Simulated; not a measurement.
# CrAu6: a trial structure relaxed, part 2 of 2

Where does this trial cell of CrAu6 go when cell and atoms are let free?

DFT PBE, scalar-relativistic, plane waves, PAW. The steps go on from the part before.

## (4) Full relaxation

The end of the coarse run is made exact in the group found at a tolerance of 0.06 Å and reduced to its primitive cell.

Contents of input.yaml:

```yaml
crystal:
  lattice:
    - [6.4914283715, 0.0, 0.0]
    - [0.0, 6.4914283715, 0.0]
    - [0.0, 0.0, 6.4914283715]
  atoms:
    - { symbol: Cr, position: [0.0, 0.0, 0.0], spin: 5.66 }
    - { symbol: Au, position: [0.1978421737, 0.5, 0.5] }
    - { symbol: Au, position: [0.5, 0.8021578263, 0.5] }
    - { symbol: Au, position: [0.5, 0.1978421737, 0.5] }
    - { symbol: Au, position: [0.8021578263, 0.5, 0.5] }
    - { symbol: Au, position: [0.5, 0.5, 0.1978421737] }
    - { symbol: Au, position: [0.5, 0.5, 0.8021578263] }
basis:
  ecutwfc: 420
kpoints:
  mp_grid: { grid: [6, 6, 6] }
hamiltonian:
  xc: pbe
scf:
  occupations: { method: gaussian, width: 0.1 }
output:
  forces: true
  stress: true
  eigenvalues: true
  populations: true
magnetization:
  spin_polarized: true
relax:
  adjacent_minimum: "off"
  f_tol: 0.01
  max_steps: 80
  cell: { stress_tol: 0.05 }
```

On the command line:

```bash
$ dft run input.yaml --threads 1 --pin off --max-ram 2560MiB --backend cpu --events-out ev --progress --plain --runs-dir out
```

What it wrote:

```text
Warning: RAYON_NUM_THREADS=1 ignored (pool sized by the plan → 1); use --threads N
Engine: dft, x86_64-unknown-linux-gnu
Pseudopotentials: kind: paw
Pseudopotential: Cr, paw, valence charge 14, recommended cutoff 420 eV (normal), Cr.paw
Pseudopotential: Au, paw, valence charge 19, recommended cutoff 420 eV (normal), Au.paw
Functional definition: PBE
  parameter kappa = 0.804
  parameter beta = 0.06672455060314922
  exchange = pbe_x(kappa = kappa, mu = beta*pi^2/3)
  correlation = pbe_c(beta = beta)
Crystal: 7 atoms, lattice volume = 273.540 Å³
Basis set: ecut = 420 eV, 5377 PW (Γ), exchange–correlation on 90×90×90 points (8 copies of the dense FFT grid, shifted against one another)
Bands: 81, of which v1, the nominal top of the filled ones, is band 64 counted from 1 (63 counted from 0)
Symmetry: 48 space group operations
Space group: Pm-3m (ITA 221), of the structure as read, at distance tolerance 6.5e-5 Å
Magnetic group: BNS 221.92 (UNI 1594), of the structure as read, at distance tolerance 6.5e-5 Å
k-points: 20 of 216
Non-local potential: Cr, projectors of the file, l = 0: 3, l = 1: 2, l = 2: 3, l = 3: 1
Non-local potential: Au, projectors of the file, l = 0: 3, l = 1: 2, l = 2: 2, l = 3: 1
PAW form: soft (Blöchl's): semilocal exchange-correlation on the pseudo side does not see the compensation charge
PAW one-centre angular grid: Cr, 590 points (default); XC on 64 Gauss nodes
PAW one-centre angular grid: Au, 590 points (default); XC on 64 Gauss nodes
Starting moments: Σ|m| = 5.66 μB on 1 of 7 sites
Initial wavefunctions: pseudopotential atomic-orbital guess
Functional: x = pbe(κ = 0.804, μ = 0.2195149727645171), c = pbe(β = 0.06672455060314922)
SCF iter   1: F=—  HF=-82271.974561 eV  |F-HF|=—  |Δ(HF+E_count)|=         —  Δρ=4.87e-2 (↑4.87e-2 ↓3.70e-2)  dr2=3.36e1  dr2_m=2.75e-1  M=5.390 μB ∫|m|=5.460 μB  β_m=0.30  ethr=3.10e-3  ⟨swp⟩=5.3  Hψ=11442  notcnv=0  defer=20
Mixer restart at iter 1: flushing history
preconditioner: auto → none  [metal: Δε(μ)=0.011 eV  Ē_g=5.937 eV  σ=0.100 eV  W_gap=0.06  n_scr=80 (ndim 8)  ℏωp=19.1 eV  f_vac=0.375  D(μ)=15.47/eV (n_scr^D=146)  sad-step TF]
SCF iter   2: F=—  HF=-82267.783877 eV  |F-HF|=—  |Δ(HF+E_count)|=    4.19e0  Δρ=2.10e-2 (↑2.10e-2 ↓1.51e-2)  dr2=7.28e0  dr2_m=9.54e-2  M=5.858 μB ∫|m|=5.893 μB  β_m=0.40  ethr=3.10e-3  ⟨swp⟩=2.9  Hψ=7164  notcnv=0  defer=259
SCF iter   3: F=—  HF=-82266.140526 eV  |F-HF|=—  |Δ(HF+E_count)|=    1.64e0  Δρ=6.42e-3 (↑6.42e-3 ↓5.07e-3)  dr2=9.09e-2  dr2_m=3.87e-2  M=5.162 μB ∫|m|=5.417 μB  β_m=0.44  ethr=3.10e-3  ⟨swp⟩=2.3  Hψ=5284  notcnv=0  defer=345
SCF iter   4: F=—  HF=-82266.207447 eV  |F-HF|=—  |Δ(HF+E_count)|=         —  Δρ=5.69e-3 (↑5.69e-3 ↓2.74e-3)  dr2=1.66e-1  dr2_m=2.72e-2  M=4.980 μB ∫|m|=5.259 μB  β_m=0.44  ethr=7.10e-5  ⟨swp⟩=2.2  Hψ=5564  notcnv=0  defer=352
Mixer restart at iter 4: flushing history
SCF iter   5: F=—  HF=-82266.280705 eV  |F-HF|=—  |Δ(HF+E_count)|=   7.33e-2  Δρ=5.12e-3 (↑5.12e-3 ↓2.09e-3)  dr2=3.95e-1  dr2_m=8.72e-3  M=5.352 μB ∫|m|=5.585 μB  β_m=0.30  ethr=7.10e-5  ⟨swp⟩=2.1  Hψ=5126  notcnv=0  defer=356
SCF iter   6: F=—  HF=-82266.223602 eV  |F-HF|=—  |Δ(HF+E_count)|=   5.71e-2  Δρ=2.00e-3 (↑2.00e-3 ↓1.27e-3)  dr2=1.49e-2  dr2_m=3.92e-3  M=5.059 μB ∫|m|=5.356 μB  β_m=0.41  ethr=7.10e-5  ⟨swp⟩=2.0  Hψ=5663  notcnv=0  defer=349
SCF iter   7: F=—  HF=-82266.235320 eV  |F-HF|=—  |Δ(HF+E_count)|=   1.17e-2  Δρ=9.14e-4 (↑9.14e-4 ↓3.52e-4)  dr2=3.50e-3  dr2_m=6.03e-4  M=5.064 μB ∫|m|=5.375 μB  β_m=0.37  ethr=1.16e-5  ⟨swp⟩=2.0  Hψ=5867  notcnv=0  defer=351
SCF iter   8: F=—  HF=-82266.236187 eV  |F-HF|=—  |Δ(HF+E_count)|=   8.67e-4  Δρ=1.99e-4 (↑1.99e-4 ↓1.02e-4)  dr2=2.11e-4  dr2_m=1.68e-5  M=5.069 μB ∫|m|=5.383 μB  β_m=0.54  ethr=2.73e-6  ⟨swp⟩=2.7  Hψ=5050  notcnv=0  defer=354
SCF iter   9: F=—  HF=-82266.236193 eV  |F-HF|=—  |Δ(HF+E_count)|=   6.89e-6  Δρ=5.78e-5 (↑5.78e-5 ↓4.78e-5)  dr2=2.72e-5  dr2_m=1.13e-6  M=5.070 μB ∫|m|=5.387 μB  β_m=0.51  ethr=1.65e-7  ⟨swp⟩=2.1  Hψ=4723  notcnv=0  defer=354
SCF iter  10: F=—  HF=-82266.235944 eV  |F-HF|=—  |Δ(HF+E_count)|=   2.49e-4  Δρ=5.20e-5 (↑5.20e-5 ↓1.19e-5)  dr2=6.79e-6  dr2_m=2.14e-6  M=5.070 μB ∫|m|=5.388 μB  β_m=0.47  ethr=2.13e-8  ⟨swp⟩=2.0  Hψ=4741  notcnv=0  defer=354
SCF iter  11: F=—  HF=-82266.235944 eV  |F-HF|=—  |Δ(HF+E_count)|=   2.18e-9  Δρ=1.94e-5 (↑1.94e-5 ↓8.56e-6)  dr2=8.17e-7  dr2_m=4.46e-7  M=5.069 μB ∫|m|=5.388 μB  β_m=0.60  ethr=5.31e-9  ⟨swp⟩=2.0  Hψ=4891  notcnv=0  defer=354
SCF iter  12: F=—  HF=-82266.235945 eV  |F-HF|=—  |Δ(HF+E_count)|=   4.89e-7  Δρ=9.08e-6 (↑9.08e-6 ↓3.50e-6)  dr2=1.57e-7  dr2_m=8.49e-8  M=5.069 μB ∫|m|=5.388 μB  β_m=0.65  ethr=6.38e-10  ⟨swp⟩=2.2  Hψ=4449  notcnv=0  defer=354
SCF iter  13: F=—  HF=-82266.235945 eV  |F-HF|=—  |Δ(HF+E_count)|=   9.94e-8  Δρ=7.14e-7 (↑7.14e-7 ↓7.05e-7)  dr2=2.82e-10  dr2_m=1.18e-9  M=5.069 μB ∫|m|=5.388 μB  β_m=0.77  ethr=1.23e-10  ⟨swp⟩=2.0  Hψ=5541  notcnv=0  defer=354
SCF iter  14: F=-82266.235945 eV  HF=-82266.235945 eV  |F-HF|=2.47e-8  |Δ(HF+E_count)|=   5.91e-9  Δρ=1.98e-6 (↑1.98e-6 ↓4.00e-7)  dr2=2.65e-8  dr2_m=2.42e-9  M=5.069 μB ∫|m|=5.388 μB  ethr=1.00e-12  ⟨swp⟩=8.9  Hψ=13232  notcnv=0
SCF 1 converged in 14 iterations: F = -82266.235945 eV  dr2 = 2.65e-8
relax step   1: F+E_penalty+E_count = -82266.23594483 eV  Δ(F+E_penalty+E_count) = +0.000e0 eV  max|allowed force component| = 2.290e-2 eV/Å  Δτ_max = 0.0000 Å  P = +0.106 GPa  Ω = 273.540 Å³  (14 SCF iters, dr2 threshold 1.00e-7 eV, accepted)
[... 17 lines left out ...]
relax step   2: F+E_penalty+E_count = -82266.23591912 eV  Δ(F+E_penalty+E_count) = +2.571e-5 eV  max|allowed force component| = 3.912e-2 eV/Å  Δτ_max = 0.0016 Å  P = -0.032 GPa  Ω = 274.420 Å³  energy of the carried Pulay correction = -1.457e-4 eV  (10 SCF iters, dr2 threshold 3.28e-8 eV, accepted)
[... 12 lines left out ...]
relax step   3: F+E_penalty+E_count = -82266.23610278 eV  Δ(F+E_penalty+E_count) = -1.837e-4 eV  max|allowed force component| = 3.756e-3 eV/Å  Δτ_max = 0.0010 Å  P = +0.006 GPa  Ω = 274.217 Å³  energy of the carried Pulay correction = -1.121e-4 eV  (8 SCF iters, dr2 threshold 9.57e-8 eV, accepted)
[... 14 lines left out ...]
relax step   4: F+E_penalty+E_count = -82266.23621388 eV  Δ(F+E_penalty+E_count) = -1.111e-4 eV  max|allowed force component| = 3.778e-3 eV/Å  Δτ_max = 0.0000 Å  P = +0.006 GPa  Ω = 274.217 Å³  stress off target by 5.80e-3 GPa  SCF on the basis re-selected at this cell (its energy is not comparable with the rows above)  (9 SCF iters)
basis re-selected at this cell: Δ(F+E_penalty+E_count) = -1.111e-4 eV, ΔP = -0.000 GPa vs the last step (what re-selecting the basis moved, of the pressure what is left beyond the Pulay correction that the steps carried, after the strain that the cell walked since its last selection, with what the two solves' SCF thresholds leave and, on support functions, any second-order correction that the steps lacked; it is no measure of the basis error at this ecutwfc). This SCF's stress stands 5.80e-3 GPa from its target on what of the cell is left free (relax.cell.stress_tol is 5.00e-2 GPa) and its largest allowed force component is 3.78e-3 eV/Å (relax.f_tol is 1.00e-2 eV/Å): within both
SCF converged after 9 iterations
Magnetization: 5.0686 μB (66.5343 up, 61.4657 down)
Absolute magnetization: 5.3898 μB (∫|ρ↑−ρ↓|, with the PAW one-centre terms)
Spin contamination: 0.1788 ħ² per cell (⟨S²⟩ above its minimum at these occupations)
Per-site moments (μB) at R_I (Å): [(5.107813463677891, 1.9676990049608378), (-0.012625284611049729, 1.059908671711051), (-0.012625284611049678, 1.059908671711051), (-0.012625284611048972, 1.059908671711051), (-0.012625284611049602, 1.059908671711051), (-0.012625284611050036, 1.059908671711051), (-0.012625284611050006, 1.059908671711051)]
Free energy (F): -82266.236214 eV
Harris-Foulkes:  -82266.236214 eV  (|F-HF|=4.37e-11)
Internal energy: -82266.211686 eV  (E = F + TS)
E sigma→0 (E₀):  -82266.223950 eV
Entropy (-TS):   -0.024528 eV (-3.504 meV/atom)
Fermi energy:    5.485392 eV
--- Per-component energies (eV) ---
  E_band       = -3127.135676
  E_kinetic    = 3974.252567
  E_local      = -26453.787486  (includes V_loc(G=0)·N_el)
  E_nonlocal   = 536.990557
  E_hartree    = 11530.521422
  E_xc         = -1496.953283
  E_vxc        = -1813.786344  (∫ρ·V_xc dr)
  E_paw        = -59448.803919  (= ΣΔE_a)
  E_vpaw       = -2431.856739  (= ΣTr[D̂ρ^β])
  E_aug_tail   = 0.008993  (compensation charges beyond the density's cutoff)
  E_ewald      = -10908.440537
  E_smearing   = -0.024528  (= −TS)
  E_closure    = -0.000000  (closes the sum)
  Σ components = -82266.236214   (vs F -82266.236214, Δ=0.00e0)
--- Forces (eV/Å), atoms counted from 1 ---
  atom   1  Cr     0.00000000    -0.00000000    -0.00000000
  atom   2  Au     0.00377750     0.00000000    -0.00000000
  atom   3  Au     0.00000000    -0.00377750     0.00000000
  atom   4  Au    -0.00000000     0.00377750    -0.00000000
  atom   5  Au    -0.00377750    -0.00000000     0.00000000
  atom   6  Au     0.00000000    -0.00000000     0.00377750
  atom   7  Au    -0.00000000     0.00000000    -0.00377750
  max |Σ_I F_I| component: 1.84e-17 eV/Å
--- Stress (GPa, compression-positive) ---
        0.005798      -0.000000       0.000000
       -0.000000       0.005798       0.000000
        0.000000       0.000000       0.005798
  P = ⅓ Tr σ = 0.0058 GPa (0.058 kbar)
--- Band table (eV; the first three rows and the last of 40) ---
  k-point 0 ↑: bands = ["-98.7299", "-98.7188", "-98.7188", "-98.7110", "-98.7110", "-98.7110", "-65.9806", "-50.5243", "-50.3760", "-50.3760", "-50.2425", "-50.2425", "-50.2425", "-50.1426", "-50.1426", "-50.1426", "-50.1053", "-50.1053", "-50.1053", "-50.0928", "-50.0928", "-50.0928", "-50.0443", "-50.0443", "-50.0443", "-37.4510", "-37.4510", "-37.4510", "-1.6594", "0.8015", "0.8015", "0.8015", "1.2655", "1.6243", "1.6243", "1.6243", "1.6831", "1.6831", "1.8736", "1.8736", "2.0040", "2.0096", "2.0096", "2.0096", "3.1335", "3.1335", "3.1335", "3.3485", "3.3485", "3.3485", "3.3833", "3.3833", "3.3833", "3.7103", "3.7103", "4.0925", "4.8675", "4.8675", "4.8675", "5.1429", "5.1429", "5.2350", "5.2350", "5.2350", "5.3245", "5.6538", "5.6538", "5.9598", "5.9598", "5.9598", "7.7826", "9.8343", "9.8343", "9.8343", "10.9362", "10.9362", "10.9362", "11.9347", "11.9347", "11.9347", "12.5097"]
[... 3 lines left out ...]
--- Relaxed structure (3 steps of the walk, 3 accepted, 1 SCFs on fresh bases) ---
  F+E_penalty+E_count = -82266.23621388 eV   max|allowed force component| = 3.778e-3 eV/Å   (the final SCF, on the basis selected at the relaxed cell)
  cell:  # Å, volume = 274.2168 Å³
    - [6.496777723108401, 1.7654357823549661e-34, -4.814824860968089e-35]
    - [4.814824860968089e-35, 6.496777723108401, -1.6049416203226965e-35]
    - [-8.024708101613482e-35, -1.6049416203226965e-35, 6.496777723108401]
  atoms:
    - { symbol: Cr, position: [7.417204019545408e-36, -3.9735021533279e-37, 4.772016751222236e-21] }
    - { symbol: Au, position: [0.1977499983295561, 0.5000000000000001, 0.5000000000000001] }
    - { symbol: Au, position: [0.5000000000000001, 0.8022500016704441, 0.5000000000000001] }
    - { symbol: Au, position: [0.5000000000000001, 0.1977499983295561, 0.5000000000000001] }
    - { symbol: Au, position: [0.8022500016704441, 0.5000000000000001, 0.5000000000000001] }
    - { symbol: Au, position: [0.5000000000000001, 0.5000000000000001, 0.1977499983295561] }
    - { symbol: Au, position: [0.5000000000000001, 0.5000000000000001, 0.8022500016704441] }
--- Löwdin populations: 7 sites ---
  site symbol       q [e]    m [muB]
     0     Cr     13.4465     5.2608
     1     Au     19.0024    -0.0336
     2     Au     19.0024    -0.0336
     3     Au     19.0024    -0.0336
     4     Au     19.0024    -0.0336
     5     Au     19.0024    -0.0336
     6     Au     19.0024    -0.0336
  spilling = 0.004209 (of n_electrons = 128.000000)
```

It took 3.4 min on 1 thread of Intel Xeon Platinum 8488C (Sapphire Rapids), shared host; peak memory 1 GiB.

The steps of the relaxation:

```
step  E - E(step 1) (eV/cell)  largest force component (eV/Å)  pressure (GPa)  volume (Å³)
   1                   0.0000                          0.0229            0.11       273.54
   2                   0.0000                          0.0391           -0.03       274.42
   3                  -0.0002                          0.0038            0.01       274.22
   4                  -0.0003                          0.0038            0.01       274.22
```

Step 1 is the start. Step 4 repeats the geometry before it on a plane-wave basis chosen anew for that cell, so its energy need not be comparable with the rows above.

|  | before | after | change |
| --- | --- | --- | --- |
| a (Å) | 6.491 | 6.497 | +0.1 % |
| b (Å) | 6.491 | 6.497 | +0.1 % |
| c (Å) | 6.491 | 6.497 | +0.1 % |
| volume (Å³/atom) | 39.08 | 39.17 | +0.2 % |
| shortest distance (Å) | 2.569 | 2.569 | 0.0 % |
| space group (0.01 Å) | Pm-3m | Pm-3m | same |

Forces and stress were held to the start's 48 operations: a distortion of lower symmetry was not tested.

By site:

| atom | moment in the atom's sphere (μB) | Löwdin electrons |
| --- | --- | --- |
| Cr1 | 5.11 | 13.45 |
| Au2 | -0.01 | 19.00 |
| Au3 | -0.01 | 19.00 |
| Au4 | -0.01 | 19.00 |
| Au5 | -0.01 | 19.00 |
| Au6 | -0.01 | 19.00 |
| Au7 | -0.01 | 19.00 |

The Löwdin counts miss 0.54 of the 128 electrons, which the atomic orbitals do not span, so they are no charges.

## (5) Changing settings: eigensolver.kind davidson

Contents of input.yaml:

```yaml
crystal:
  lattice:
    - [6.4967777231, 0.0, 0.0]
    - [0.0, 6.4967777231, 0.0]
    - [0.0, 0.0, 6.4967777231]
  atoms:
    - { symbol: Cr, position: [0.0, 0.0, 0.0], spin: 5.66 }
    - { symbol: Au, position: [0.1977499983, 0.5, 0.5] }
    - { symbol: Au, position: [0.5, 0.8022500017, 0.5] }
    - { symbol: Au, position: [0.5, 0.1977499983, 0.5] }
    - { symbol: Au, position: [0.8022500017, 0.5, 0.5] }
    - { symbol: Au, position: [0.5, 0.5, 0.1977499983] }
    - { symbol: Au, position: [0.5, 0.5, 0.8022500017] }
basis:
  ecutwfc: 420
kpoints:
  mp_grid: { grid: [6, 6, 6] }
hamiltonian:
  xc: pbe
scf:
  occupations: { method: gaussian, width: 0.1 }
  eigensolver: { kind: davidson }
output:
  forces: true
  eigenvalues: true
  stress: true
magnetization:
  spin_polarized: true
```

On the command line:

```bash
$ dft run input.yaml --threads 1 --pin off --max-ram 2560MiB --backend cpu --events-out ev --progress --plain --runs-dir out
```

What it wrote, cut to the lines that bear on the results:

```text
Warning: RAYON_NUM_THREADS=1 ignored (pool sized by the plan → 1); use --threads N
[...]
[... 4 set-up lines as earlier in the session ...]
[...]
Crystal: 7 atoms, lattice volume = 274.217 Å³
Basis set: ecut = 420 eV, 5377 PW (Γ), exchange–correlation on 90×90×90 points (8 copies of the dense FFT grid, shifted against one another)
Bands: 81, of which v1, the nominal top of the filled ones, is band 64 counted from 1 (63 counted from 0)
[... 2 set-up lines as earlier in the session ...]
Magnetic group: BNS 221.92 (UNI 1594), of the structure as read, at distance tolerance 6.5e-5 Å
k-points: 20 of 216
[...]
Starting moments: Σ|m| = 5.66 μB on 1 of 7 sites
[...]
Magnetization: 5.0686 μB (66.5343 up, 61.4657 down)
Absolute magnetization: 5.3896 μB (∫|ρ↑−ρ↓|, with the PAW one-centre terms)
Spin contamination: 0.1787 ħ² per cell (⟨S²⟩ above its minimum at these occupations)
[...]
Free energy (F): -82266.236214 eV
[...]
E sigma→0 (E₀):  -82266.223948 eV
Entropy (-TS):   -0.024531 eV (-3.504 meV/atom)
Fermi energy:    5.485433 eV
[...]
--- Forces (eV/Å), atoms counted from 1 ---
  atom   1  Cr     0.00000000     0.00000000    -0.00000000
  atom   2  Au     0.00375780     0.00000000     0.00000000
  atom   3  Au    -0.00000000    -0.00375780     0.00000000
  atom   4  Au     0.00000000     0.00375780    -0.00000000
  atom   5  Au    -0.00375780    -0.00000000     0.00000000
  atom   6  Au     0.00000000     0.00000000     0.00375780
  atom   7  Au     0.00000000    -0.00000000    -0.00375780
[...]
--- Stress (GPa, compression-positive) ---
        0.005762       0.000000       0.000000
       -0.000000       0.005762       0.000000
        0.000000       0.000000       0.005762
  P = ⅓ Tr σ = 0.0058 GPa (0.058 kbar)
--- Band table (eV; the first three rows and the last of 40) ---
[...]
```

Run time: 65 s. Hardware: 1 thread of Intel Xeon Platinum 8488C (Sapphire Rapids), shared host; peak memory 0.92 GiB.

| run | ending | energy change | pressure (GPa) | gap (eV) | abs. moment (μB) | force (eV/Å) | cycles | time |
| --- | --- | --- | --- | --- | --- | --- | --- | --- |
| step 4 | converged | 0 | 0.0 | 0.00 | 5.39 | 0.00 | - | 3.4 min |
| variant | converged | 0.0 meV/atom | 0.0 | 0.00 | 5.39 | 0.00 | 12 | 65 s |

The changed solver doesn't alter the result here (within 0.5 meV/atom).

## (6) Outcome

What follows sums up all 2 parts. Changes of volume or cell count from the first structure of part 1.

| quantity | value |
| --- | --- |
| symmetry at the end (tolerance 0.05 Å) | space group Pm-3m (No. 221) |
| conventional cell | a = 6.497 Å, b = 6.497 Å, c = 6.497 Å, α = 90.00°, β = 90.00°, γ = 90.00° |
| volume | 39.17 Å³/atom |
| energy over the elements | +1.07 eV/atom |
| gap on the mesh | none (metal) |
| total moment | 5.07 μB/cell |

**Reading.** The space group Pm-3m (No. 221) is kept, and the volume per atom grows by 119.0 % from the first guess. With a positive formation energy it can't be a ground state. No finished test with a distortion of lower symmetry is shown, so the end may be a saddle point. Spin-orbit coupling is left out for Au. Where forces pass 15 eV/Å atoms stand far too close, the PAW spheres overlap strongly and those numbers are rough. Other magnetic orders were not searched.
